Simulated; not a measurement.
# [Ni(NCS)(NH3)5]+ (CH15N6NiS+) (triplet): a spread of methods and bases

Aim: run [Ni(NCS)(NH3)5]+ (CH15N6NiS+) (triplet) under a spread of inputs, and see what each costs and gives.

Computed with an electronic-structure code, Gaussian basis. Level: the settings change from run to run.

## (1) The relaxed structure

The structure was relaxed beforehand with PBE-D4/def2-SVP.

24 atoms, charge 1, spin multiplicity 3.

Atoms are counted from 1 here; the program's logs count them from 0.

Bond lengths: Ni1–N2 2.091 Å, Ni1–N5 2.144 Å, Ni1–N9 2.152 Å, Ni1–N13 2.165 Å, Ni1–N17 2.147 Å, Ni1–N21 2.144 Å, N2–C3 1.212 Å, C3–S4 1.613 Å, N5–H6 1.031 Å, N5–H7 1.031 Å, N5–H8 1.031 Å, N9–H10 1.031 Å, N9–H11 1.044 Å, N9–H12 1.031 Å, N13–H14 1.030 Å, N13–H15 1.035 Å, N13–H16 1.030 Å, N17–H18 1.033 Å and more. Angles: N2–Ni1–N5 175.4°, N2–Ni1–N9 92.8°, N2–Ni1–N13 81.7°, N2–Ni1–N17 84.8°, N2–Ni1–N21 84.5°, N5–Ni1–N9 91.7°, N5–Ni1–N13 93.8°, N5–Ni1–N17 95.5°, N5–Ni1–N21 95.1°, N9–Ni1–N13 174.5°, N9–Ni1–N17 90.1°, N9–Ni1–N21 90.6°, N13–Ni1–N17 89.1°, N13–Ni1–N21 89.2°, N17–Ni1–N21 169.3°, Ni1–N2–C3 119.5°, N2–C3–S4 175.8°, Ni1–N5–H6 114.3° and more.

## (2) r2SCAN/cc-pVDZ

Set apart from the defaults: D4 dispersion.

Input file in.yaml:

```yaml
crystal:
  periodic: [false, false, false]
  atoms:
    - {symbol: Ni, position_ang: [-0.093979, -0.009521, -0.121012]}
    - {symbol: N, position_ang: [-0.645002, -0.059099, 1.895151]}
    - {symbol: C, position_ang: [0.211360, 0.007361, 2.749865]}
    - {symbol: S, position_ang: [1.431167, 0.101687, 3.801287]}
    - {symbol: N, position_ang: [0.304718, 0.025108, -2.227145]}
    - {symbol: H, position_ang: [1.041053, -0.629636, -2.530389]}
    - {symbol: H, position_ang: [0.603878, 0.945627, -2.582091]}
    - {symbol: H, position_ang: [-0.521277, -0.221610, -2.792169]}
    - {symbol: N, position_ang: [2.006400, 0.041508, 0.343825]}
    - {symbol: H, position_ang: [2.562937, -0.780413, 0.065428]}
    - {symbol: H, position_ang: [2.103133, 0.088019, 1.382496]}
    - {symbol: H, position_ang: [2.542759, 0.846815, -0.011813]}
    - {symbol: N, position_ang: [-2.242444, -0.053602, -0.383407]}
    - {symbol: H, position_ang: [-2.743735, 0.759856, -0.768845]}
    - {symbol: H, position_ang: [-2.444370, -0.071867, 0.631575]}
    - {symbol: H, position_ang: [-2.709852, -0.877207, -0.789469]}
    - {symbol: N, position_ang: [-0.198767, 2.122679, 0.103898]}
    - {symbol: H, position_ang: [-0.616070, 2.170088, 1.047945]}
    - {symbol: H, position_ang: [-0.800301, 2.691886, -0.509684]}
    - {symbol: H, position_ang: [0.687800, 2.643311, 0.174591]}
    - {symbol: N, position_ang: [-0.099330, -2.147653, 0.038005]}
    - {symbol: H, position_ang: [-0.493323, -2.236073, 0.989426]}
    - {symbol: H, position_ang: [0.806842, -2.637245, 0.072085]}
    - {symbol: H, position_ang: [-0.693588, -2.720039, -0.579543]}
basis:
  gaussian: {orbitals: cc-pVDZ}
total_charge: 1
magnetization: {spin_polarized: true, initial_magnetization: 2}
hamiltonian: {xc: {name: r2SCAN}, dispersion: d4}
scf: {omitted_lower_state_checks: [starts]}
```

Launch:

```bash
$ dft run in.yaml --threads 4 --pin off --events-out ev --progress --plain --max-ram 9574MiB
```

What it wrote:

```text
Functional definition: r2SCAN
  name "r2SCAN"
  cite "Furness, Kaplan, Ning, Perdew & Sun, J. Phys. Chem. Lett. 11, 8208 (2020) doi:10.1021/acs.jpclett.0c02405"
  cite "Furness, Kaplan, Ning, Perdew & Sun, J. Phys. Chem. Lett. 11, 9248 (2020) doi:10.1021/acs.jpclett.0c03077"
  parent r2scan
  parameter k0 = 0.174
  parameter k1 = 0.065
  parameter a1 = 4.9479
  exchange = r2scan_x(k0 = k0, k1 = k1, a1 = a1)
  correlation = r2scan_c
these checks for a lower state are left out or cut short: starts
3007 factors; their error is unknown
mean field evaluation 1: about -61988.9225 eV, gradient 1.7e2 eV
mean field evaluation 2: about -59030.6590 eV, gradient 6.6e2 eV
mean field evaluation 4: about -61990.3661 eV, gradient 1.9e2 eV
mean field evaluation 8: about -62052.9952 eV, gradient 1.1e2 eV
mean field evaluation 16: about -62095.1236 eV, gradient 1.7e-3 eV
mean field -62095.12363388 eV, -2281.9537039585 hartree, gradient 2.1e-5 eV, S^2 2.004150; 0 other end points of the search recorded, 0 dependent functions left out
reference -62095.12365910 eV, -2281.9537048853 hartree; 54, 52 occupied and 180, 182 virtual orbitals, 3007 factors
Total energy: -62095.31786733 eV, -2281.9608419062 hartree
Checks for a lower state left out: starts
```

Run time: 33 s. Hardware: 4 threads of Arm Neoverse V1, shared host; peak memory 0.76 GiB.

⟨S²⟩ 2.004.

## (3) RPBE/def2-mTZVP

This run has atoms shaken by 0.15 Å.

Input file in.yaml:

```yaml
crystal:
  periodic: [false, false, false]
  atoms:
    - {symbol: Ni, position_ang: [0.031798, -0.118313, -0.248374]}
    - {symbol: N, position_ang: [-0.597551, 0.213705, 2.065435]}
    - {symbol: C, position_ang: [-0.137166, -0.129646, 2.584936]}
    - {symbol: S, position_ang: [1.601075, 0.162939, 4.047633]}
    - {symbol: N, position_ang: [0.460526, -0.123118, -2.047404]}
    - {symbol: H, position_ang: [0.973104, -0.463485, -2.359066]}
    - {symbol: H, position_ang: [0.674179, 0.963023, -2.955808]}
    - {symbol: H, position_ang: [-0.573068, -0.096539, -2.419070]}
    - {symbol: N, position_ang: [2.217001, 0.004792, 0.411838]}
    - {symbol: H, position_ang: [2.646806, -0.978867, 0.027688]}
    - {symbol: H, position_ang: [1.837057, 0.050294, 1.250818]}
    - {symbol: H, position_ang: [2.488521, 0.849423, -0.086697]}
    - {symbol: N, position_ang: [-2.154156, -0.183701, -0.426744]}
    - {symbol: H, position_ang: [-2.632855, 0.726623, -0.907649]}
    - {symbol: H, position_ang: [-2.231628, -0.155380, 0.317373]}
    - {symbol: H, position_ang: [-2.363304, -0.978891, -1.055116]}
    - {symbol: N, position_ang: [-0.175357, 1.626695, 0.163226]}
    - {symbol: H, position_ang: [-0.369605, 2.125768, 1.032142]}
    - {symbol: H, position_ang: [-0.927292, 2.610158, -0.547390]}
    - {symbol: H, position_ang: [0.685310, 2.777210, 0.216824]}
    - {symbol: N, position_ang: [0.147592, -2.174716, -0.003123]}
    - {symbol: H, position_ang: [-0.442367, -2.149457, 0.826791]}
    - {symbol: H, position_ang: [0.845996, -2.837922, 0.211795]}
    - {symbol: H, position_ang: [-0.424934, -2.864977, -0.364428]}
basis:
  gaussian: {orbitals: def2-mTZVP}
total_charge: 1
magnetization: {spin_polarized: true, initial_magnetization: 2}
hamiltonian: {xc: {name: RPBE}}
scf: {omitted_lower_state_checks: [starts]}
```

Launched as before.

What it wrote, shortened:

```text
Functional definition: RPBE
  name "RPBE"
  cite "Hammer, Hansen & Nørskov, Phys. Rev. B 59, 7413 (1999) doi:10.1103/PhysRevB.59.7413"
  cite "Perdew, Burke & Ernzerhof, Phys. Rev. Lett. 77, 3865 (1996) doi:10.1103/PhysRevLett.77.3865"
[...]
2262 factors; their error is unknown
[...]
mean field -62056.83633965 eV, -2280.5466718477 hartree, gradient 2.1e-6 eV, S^2 2.012247; 0 other end points of the search recorded, 0 dependent functions left out
reference -62056.83639657 eV, -2280.5466739394 hartree; 54, 52 occupied and 179, 181 virtual orbitals, 2262 factors
Total energy: -62056.83639657 eV, -2280.5466739394 hartree
Checks for a lower state left out: starts
```

Run time: 38 s. Hardware: 4 threads of Arm Neoverse V1, shared host; peak memory 1.1 GiB.

⟨S²⟩ 2.012.

## (4) HF/aug-cc-pVDZ

This run has charge +2, multiplicity 2.

Input file in.yaml:

```yaml
crystal:
  periodic: [false, false, false]
  atoms:
    - {symbol: Ni, position_ang: [-0.093979, -0.009521, -0.121012]}
    - {symbol: N, position_ang: [-0.645002, -0.059099, 1.895151]}
    - {symbol: C, position_ang: [0.211360, 0.007361, 2.749865]}
    - {symbol: S, position_ang: [1.431167, 0.101687, 3.801287]}
    - {symbol: N, position_ang: [0.304718, 0.025108, -2.227145]}
    - {symbol: H, position_ang: [1.041053, -0.629636, -2.530389]}
    - {symbol: H, position_ang: [0.603878, 0.945627, -2.582091]}
    - {symbol: H, position_ang: [-0.521277, -0.221610, -2.792169]}
    - {symbol: N, position_ang: [2.006400, 0.041508, 0.343825]}
    - {symbol: H, position_ang: [2.562937, -0.780413, 0.065428]}
    - {symbol: H, position_ang: [2.103133, 0.088019, 1.382496]}
    - {symbol: H, position_ang: [2.542759, 0.846815, -0.011813]}
    - {symbol: N, position_ang: [-2.242444, -0.053602, -0.383407]}
    - {symbol: H, position_ang: [-2.743735, 0.759856, -0.768845]}
    - {symbol: H, position_ang: [-2.444370, -0.071867, 0.631575]}
    - {symbol: H, position_ang: [-2.709852, -0.877207, -0.789469]}
    - {symbol: N, position_ang: [-0.198767, 2.122679, 0.103898]}
    - {symbol: H, position_ang: [-0.616070, 2.170088, 1.047945]}
    - {symbol: H, position_ang: [-0.800301, 2.691886, -0.509684]}
    - {symbol: H, position_ang: [0.687800, 2.643311, 0.174591]}
    - {symbol: N, position_ang: [-0.099330, -2.147653, 0.038005]}
    - {symbol: H, position_ang: [-0.493323, -2.236073, 0.989426]}
    - {symbol: H, position_ang: [0.806842, -2.637245, 0.072085]}
    - {symbol: H, position_ang: [-0.693588, -2.720039, -0.579543]}
basis:
  gaussian: {orbitals: aug-cc-pVDZ}
total_charge: 2
magnetization: {spin_polarized: true, initial_magnetization: 1}
hamiltonian: {xc: {name: HF}}
scf: {omitted_lower_state_checks: [starts]}
```

Same command.

What it wrote:

```text
Functional definition: HF
  name "HF"
  cite "Fock, Z. Phys. 61, 126 (1930) doi:10.1007/BF01340294"
  parent pbe
  exchange = exact_x
  correlation = 0
these checks for a lower state are left out or cut short: starts
4246 factors; their error is unknown
mean field evaluation 1: about -61865.2182 eV, gradient 1.5e2 eV
mean field evaluation 2: about -59907.7755 eV, gradient 5.3e2 eV
mean field evaluation 4: about -61158.8476 eV, gradient 3.8e2 eV
mean field evaluation 8: about -61926.2453 eV, gradient 5.7e1 eV
mean field evaluation 16: about -61968.8217 eV, gradient 4.1e0 eV
mean field evaluation 32: about -61969.9422 eV, gradient 9.3e-3 eV
mean field -61969.94228519 eV, -2277.3533742451 hartree, gradient 7.7e-6 eV, S^2 1.972387; 0 other end points of the search recorded, 0 dependent functions left out
reference -61969.94228519 eV, -2277.3533742451 hartree; 53, 52 occupied and 329, 330 virtual orbitals, 4246 factors
Total energy: -61969.94228519 eV, -2277.3533742451 hartree
Checks for a lower state left out: starts
```

Run time: 7.1 min. Hardware: 4 threads of Arm Neoverse V1, shared host; peak memory 5.7 GiB.

⟨S²⟩ 1.972. The spin excess of 1.22 shows a contaminated determinant.

## (5) All runs side by side

```csv
level,charge,multiplicity,geometry,functions,energy (eV),time
r2SCAN/cc-pVDZ,1,3,relaxed,234,-62095.318,33 s
RPBE/def2-mTZVP,1,3,shaken,233,-62056.836,38 s
HF/aug-cc-pVDZ,2,2,relaxed,382,-61969.942,7.1 min
```

## (6) Results

| quantity | value |
| --- | --- |
| runs | 3 |
| quickest | r2SCAN/cc-pVDZ, 33 s |
| slowest | HF/aug-cc-pVDZ, 7.1 min |

In words: The runs differ in state or geometry as well as level, so their energies can't be set against each other. HF/aug-cc-pVDZ took 13 times as long as r2SCAN/cc-pVDZ. 
